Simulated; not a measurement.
# FGe2H6N: a spread of methods and bases

Aim: run FGe2H6N under a spread of inputs, and see what each costs and gives.

Program: an electronic-structure code, Gaussian basis. Level of theory: the settings change from run to run. These are calculated values, not measurements.

## 1. The relaxed structure

The structure was relaxed beforehand with PBE0-D4 in a triple-zeta def2 set.

10 atoms, charge 0, spin multiplicity 1.

Atoms are counted from 1 here; the program's logs count them from 0.

Bond lengths: F1–Ge2 1.750 Å, Ge2–N3 1.807 Å, Ge2–H5 1.531 Å, Ge2–H6 1.532 Å, N3–Ge4 1.843 Å, N3–H7 1.010 Å, Ge4–H8 1.535 Å, Ge4–H9 1.540 Å, Ge4–H10 1.538 Å. Angles: F1–Ge2–N3 110.3°, F1–Ge2–H5 105.0°, F1–Ge2–H6 105.0°, N3–Ge2–H5 109.4°, N3–Ge2–H6 110.3°, H5–Ge2–H6 116.5°, Ge2–N3–Ge4 125.5°, Ge2–N3–H7 114.8°, Ge4–N3–H7 115.0°, N3–Ge4–H8 105.8°, N3–Ge4–H9 111.8°, N3–Ge4–H10 108.5°, H8–Ge4–H9 110.4°, H8–Ge4–H10 111.0°, H9–Ge4–H10 109.3°.

As a file:

```mol
FGe2H6N
  3D, bonds by distance, orders not assigned

 10  9  0  0  0  0  0  0  0  0999 V2000
    0.6554    1.0379   -2.2593 F   0  0
   -0.3486    1.3163   -0.8530 Ge  0  0
   -0.6887   -0.2442   -0.0072 N   0  0
    0.5203   -1.1957    1.0081 Ge  0  0
    0.4888    2.2176    0.0580 H   0  0
   -1.6466    1.9160   -1.4040 H   0  0
   -1.4301   -0.7946   -0.4161 H   0  0
    1.5418   -0.1672    1.5129 H   0  0
    1.2232   -2.2896    0.1832 H   0  0
   -0.2324   -1.8475    2.1805 H   0  0
  1  2  8  0
  2  3  8  0
  3  4  8  0
  2  5  8  0
  2  6  8  0
  3  7  8  0
  4  8  8  0
  4  9  8  0
  4 10  8  0
M  END
```

## 2. B97/cc-pVDZ

Options: charge +1, multiplicity 2.

Contents of in.yaml:

```yaml
crystal:
  periodic: [false, false, false]
  atoms:
    - {symbol: F, position_ang: [0.655354, 1.037852, -2.259265]}
    - {symbol: Ge, position_ang: [-0.348629, 1.316288, -0.853024]}
    - {symbol: N, position_ang: [-0.688727, -0.244229, -0.007224]}
    - {symbol: Ge, position_ang: [0.520299, -1.195705, 1.008110]}
    - {symbol: H, position_ang: [0.488841, 2.217558, 0.057973]}
    - {symbol: H, position_ang: [-1.646588, 1.916009, -1.404018]}
    - {symbol: H, position_ang: [-1.430081, -0.794568, -0.416103]}
    - {symbol: H, position_ang: [1.541762, -0.167225, 1.512927]}
    - {symbol: H, position_ang: [1.223221, -2.289619, 0.183203]}
    - {symbol: H, position_ang: [-0.232353, -1.847460, 2.180521]}
basis:
  gaussian: {orbitals: cc-pVDZ}
total_charge: 1
magnetization: {spin_polarized: true, initial_magnetization: 1}
hamiltonian: {xc: {name: B97}}
output: {forces: true}
```

Started as:

```sh
dft run in.yaml --threads 2 --pin off --events-out ev --progress --plain --max-ram 22528MiB --backend cpu
```

The log of the run, shortened:

```text
Functional definition: B97
  name "B97"
  cite "Becke, J. Chem. Phys. 107, 8554 (1997) doi:10.1063/1.475007"
[...]
      + integral(e_c_pw_opposite_spin*poly(b97_u_opposite, cos0, cos1, cos2))
1178 factors; integrals over basis functions are off by at most 8.0e-4 eV
[...]
mean field -117324.19645403 eV, -4311.5846944889 hartree, gradient 4.1e-5 eV, S^2 0.756839; 2 other end points of the search recorded, 0 dependent functions left out
[...]
reference -117324.19647937 eV, -4311.5846954201 hartree; 43, 42 occupied and 69, 70 virtual orbitals, 1178 factors
Total energy: -117324.19647937 eV, -4311.5846954201 hartree
Atom 0 at     0.655354     1.037852    -2.259265 Å, force     0.084922    -0.684921     0.066078 eV/Å
Atom 1 at    -0.348629     1.316288    -0.853024 Å, force     0.246353     4.254392    -1.474550 eV/Å
Atom 2 at    -0.688727    -0.244229    -0.007224 Å, force    -0.135837    -1.864475     0.040341 eV/Å
Atom 3 at     0.520299    -1.195705     1.008110 Å, force     1.609813    -0.515382     1.939114 eV/Å
Atom 4 at     0.488841     2.217558     0.057973 Å, force    -0.023482    -0.270538     0.206970 eV/Å
Atom 5 at    -1.646588     1.916009    -1.404018 Å, force    -0.121161    -0.282979     0.143001 eV/Å
Atom 6 at    -1.430081    -0.794568    -0.416103 Å, force    -0.996612    -0.517881    -0.210963 eV/Å
Atom 7 at     1.541762    -0.167225     1.512927 Å, force    -0.124362     0.079962    -0.162965 eV/Å
Atom 8 at     1.223221    -2.289619     0.183203 Å, force    -0.243382    -0.119397    -0.450139 eV/Å
Atom 9 at    -0.232353    -1.847460     2.180521 Å, force    -0.296253    -0.078781    -0.096887 eV/Å
Dipole moment:    -0.473658    -0.505666     0.566176 e Å
```

Run time: 17 s. Hardware: 2 threads of AMD EPYC 7R13, shared host; peak memory 0.58 GiB.

Largest force 4.509 eV/Å, ⟨S²⟩ 0.757.

## 3. PBE0-DH/def2-SVPD

Options: a point charge of 2.00 e beside it, the search for lower states set to off.

in.yaml: that of step 2 with these lines changed.

```diff
@@ -14,6 +14,5 @@
 basis:
-  gaussian: {orbitals: cc-pVDZ}
-total_charge: 1
-magnetization: {spin_polarized: true, initial_magnetization: 1}
-hamiltonian: {xc: {name: B97}}
+  gaussian: {orbitals: def2-SVPD, point_charges: [{charge: 2.00, position_ang: [4.085, 0.901, -0.832]}]}
+hamiltonian: {xc: {name: PBE0-DH}}
+scf: {lower_state_search: off}
 output: {forces: true}
```

Launched as before.

The log of the run, shortened:

```text
Functional definition: PBE0-DH
  name "PBE0-DH"
  cite "Brémond & Adamo, J. Chem. Phys. 135, 024106 (2011) doi:10.1063/1.3604569"
  cite "Perdew, Burke & Ernzerhof, Phys. Rev. Lett. 77, 3865 (1996) doi:10.1103/PhysRevLett.77.3865"
[...]
1627 factors; integrals over basis functions are off by at most 1.1e-3 eV
[...]
mean field -117298.27595215 eV, -4310.6321336144 hartree, gradient 7.5e-6 eV, S^2 0.000000; 0 other end points of the search recorded, 0 dependent functions left out
20 core orbitals not correlated: weight in the atoms' cores, before any rotation towards them, 1.000 or more for the frozen orbitals, at most 0.000 for the correlated occupied ones
reference -117298.27598225 eV, -4310.6321347204 hartree; 23, 23 occupied and 124, 124 virtual orbitals, 1627 factors
second order -28.84863318 eV of doubles, -0.00000000 eV of singles
[...]
Atom 1 at    -0.348629     1.316288    -0.853024 Å, force    -2.071147     0.038098     0.693785 eV/Å
Atom 2 at    -0.688727    -0.244229    -0.007224 Å, force     0.963755     0.381230    -0.141555 eV/Å
Atom 3 at     0.520299    -1.195705     1.008110 Å, force    -1.043982    -0.717139     0.174760 eV/Å
Atom 4 at     0.488841     2.217558     0.057973 Å, force     0.366897    -0.069399    -0.034536 eV/Å
Atom 5 at    -1.646588     1.916009    -1.404018 Å, force     0.352096    -0.020832     0.065613 eV/Å
Atom 6 at    -1.430081    -0.794568    -0.416103 Å, force    -0.242311    -0.086368    -0.008750 eV/Å
Atom 7 at     1.541762    -0.167225     1.512927 Å, force     0.454530     0.352668    -0.137462 eV/Å
Atom 8 at     1.223221    -2.289619     0.183203 Å, force     0.186783     0.181892    -0.044599 eV/Å
Atom 9 at    -0.232353    -1.847460     2.180521 Å, force     0.316279     0.186449    -0.125899 eV/Å
Dipole moment:    -1.109450    -0.293031     0.518211 e Å
Checks for a lower state left out: starts, cluster_reference, orbital_swaps, neighbouring_geometries, increment
```

Run time: 26 s. Hardware: 2 threads of AMD EPYC 7R13, shared host; peak memory 0.68 GiB.

Largest force 2.185 eV/Å, dipole 6.05 D.

## 4. B3LYP5/6-31G*

Options: a point charge of 0.50 e beside it.

in.yaml: that of step 3 with these lines changed.

```diff
@@ -14,5 +14,4 @@
 basis:
-  gaussian: {orbitals: def2-SVPD, point_charges: [{charge: 2.00, position_ang: [4.085, 0.901, -0.832]}]}
-hamiltonian: {xc: {name: PBE0-DH}}
-scf: {lower_state_search: off}
+  gaussian: {orbitals: "6-31G*", point_charges: [{charge: 0.50, position_ang: [4.141, 0.977, 0.395]}]}
+hamiltonian: {xc: {name: B3LYP5}}
 output: {forces: true}
```

Same command.

The log of the run, shortened:

```text
Functional definition: B3LYP5
  name "B3LYP5"
  cite "Stephens, Devlin, Chabalowski & Frisch, J. Phys. Chem. 98, 11623 (1994) doi:10.1021/j100096a001"
  cite "Becke, Phys. Rev. A 38, 3098 (1988) doi:10.1103/PhysRevA.38.3098"
  cite "Lee, Yang & Parr, Phys. Rev. B 37, 785 (1988) doi:10.1103/PhysRevB.37.785"
  cite "Vosko, Wilk & Nusair, Can. J. Phys. 58, 1200 (1980) doi:10.1139/p80-159"
[...]
1074 factors; integrals over basis functions are off by at most 5.3e-4 eV
[...]
mean field -117320.14711654 eV, -4311.4358840809 hartree, gradient 4.3e-5 eV, S^2 0.000000; 0 other end points of the search recorded, 0 dependent functions left out
[...]
reference -117320.14739679 eV, -4311.4358943798 hartree; 43, 43 occupied and 69, 69 virtual orbitals, 1074 factors
Total energy: -117320.14739679 eV, -4311.4358943798 hartree
Atom 0 at     0.655354     1.037852    -2.259265 Å, force     0.282522    -0.025329    -0.161222 eV/Å
Atom 1 at    -0.348629     1.316288    -0.853024 Å, force    -0.224747     0.196218    -0.291835 eV/Å
Atom 2 at    -0.688727    -0.244229    -0.007224 Å, force     0.036800     0.071344     0.212936 eV/Å
Atom 3 at     0.520299    -1.195705     1.008110 Å, force    -0.240303    -0.343070     0.065547 eV/Å
Atom 4 at     0.488841     2.217558     0.057973 Å, force     0.120689     0.103038     0.179697 eV/Å
Atom 5 at    -1.646588     1.916009    -1.404018 Å, force    -0.124174     0.070601     0.020492 eV/Å
Atom 6 at    -1.430081    -0.794568    -0.416103 Å, force    -0.214273    -0.153632    -0.109114 eV/Å
Atom 7 at     1.541762    -0.167225     1.512927 Å, force     0.206751     0.177286     0.065546 eV/Å
Atom 8 at     1.223221    -2.289619     0.183203 Å, force     0.157184    -0.077830    -0.056939 eV/Å
Atom 9 at    -0.232353    -1.847460     2.180521 Å, force     0.028159    -0.013509     0.105666 eV/Å
Dipole moment:    -0.440985    -0.162108     0.277372 e Å
```

It took 6 s on 2 threads of AMD EPYC 7R13, shared host; peak memory 0.31 GiB.

Largest force 0.424 eV/Å, dipole 2.62 D.

## 5. PBEsol/STO-3G

This run has charge +1, multiplicity 2, atoms shaken by 0.15 Å, D4 dispersion.

Contents of in.yaml:

```yaml
crystal:
  periodic: [false, false, false]
  atoms:
    - {symbol: F, position_ang: [0.823282, 1.371746, -2.299994]}
    - {symbol: Ge, position_ang: [-0.488557, 1.434260, -0.994340]}
    - {symbol: N, position_ang: [-0.663991, -0.159671, 0.063356]}
    - {symbol: Ge, position_ang: [0.316093, -1.051648, 1.008091]}
    - {symbol: H, position_ang: [0.783671, 2.025916, -0.396131]}
    - {symbol: H, position_ang: [-1.504159, 2.040566, -1.440748]}
    - {symbol: H, position_ang: [-1.429571, -0.768187, -0.425110]}
    - {symbol: H, position_ang: [1.821206, -0.145896, 1.372544]}
    - {symbol: H, position_ang: [1.234176, -1.930667, 0.178818]}
    - {symbol: H, position_ang: [-0.333069, -1.848333, 2.217925]}
basis:
  gaussian: {orbitals: STO-3G}
total_charge: 1
magnetization: {spin_polarized: true, initial_magnetization: 1}
hamiltonian: {xc: {name: PBEsol}, dispersion: d4}
output: {forces: true}
```

Same command.

The log of the run, shortened:

```text
Functional definition: PBEsol
  name "PBEsol"
  cite "Perdew et al., Phys. Rev. Lett. 100, 136406 (2008) doi:10.1103/PhysRevLett.100.136406"
  cite "Perdew, Burke & Ernzerhof, Phys. Rev. Lett. 77, 3865 (1996) doi:10.1103/PhysRevLett.77.3865"
  parent pbesol
[...]
593 factors; integrals over basis functions are off by at most 3.5e-5 eV
[...]
mean field -115848.62521221 eV, -4257.3584515304 hartree, gradient 1.4e-5 eV, S^2 0.753540; 5 other end points of the search recorded, 0 dependent functions left out
[...]
reference -115848.62523542 eV, -4257.3584523831 hartree; 43, 42 occupied and 9, 10 virtual orbitals, 593 factors
Total energy: -115848.68559390 eV, -4257.3606705165 hartree
Atom 0 at     0.823282     1.371746    -2.299994 Å, force    -1.425364    -0.904658    -0.024331 eV/Å
Atom 1 at    -0.488557     1.434260    -0.994340 Å, force     5.958534    -1.635727     2.092164 eV/Å
Atom 2 at    -0.663991    -0.159671     0.063356 Å, force    -1.352068     0.616966    -3.675027 eV/Å
Atom 3 at     0.316093    -1.051648     1.008091 Å, force     4.776683     0.111597     2.022128 eV/Å
Atom 4 at     0.783671     2.025916    -0.396131 Å, force    -1.937313    -0.043800     0.797471 eV/Å
Atom 5 at    -1.504159     2.040566    -1.440748 Å, force    -2.534289     0.994328    -0.916414 eV/Å
Atom 6 at    -1.429571    -0.768187    -0.425110 Å, force     0.332649     1.091732     1.091651 eV/Å
Atom 7 at     1.821206    -0.145896     1.372544 Å, force    -3.446230    -1.402858    -0.181929 eV/Å
Atom 8 at     1.234176    -1.930667     0.178818 Å, force    -1.277133     0.053794     0.547417 eV/Å
Atom 9 at    -0.333069    -1.848333     2.217925 Å, force     0.904530     1.118626    -1.753131 eV/Å
Dipole moment:    -0.302709    -0.201646    -0.010748 e Å
```

Run time: 7.5 s. Hardware: 2 threads of AMD EPYC 7R13, shared host.

Largest force 6.524 eV/Å, ⟨S²⟩ 0.754.

[end of part 1 of 2]
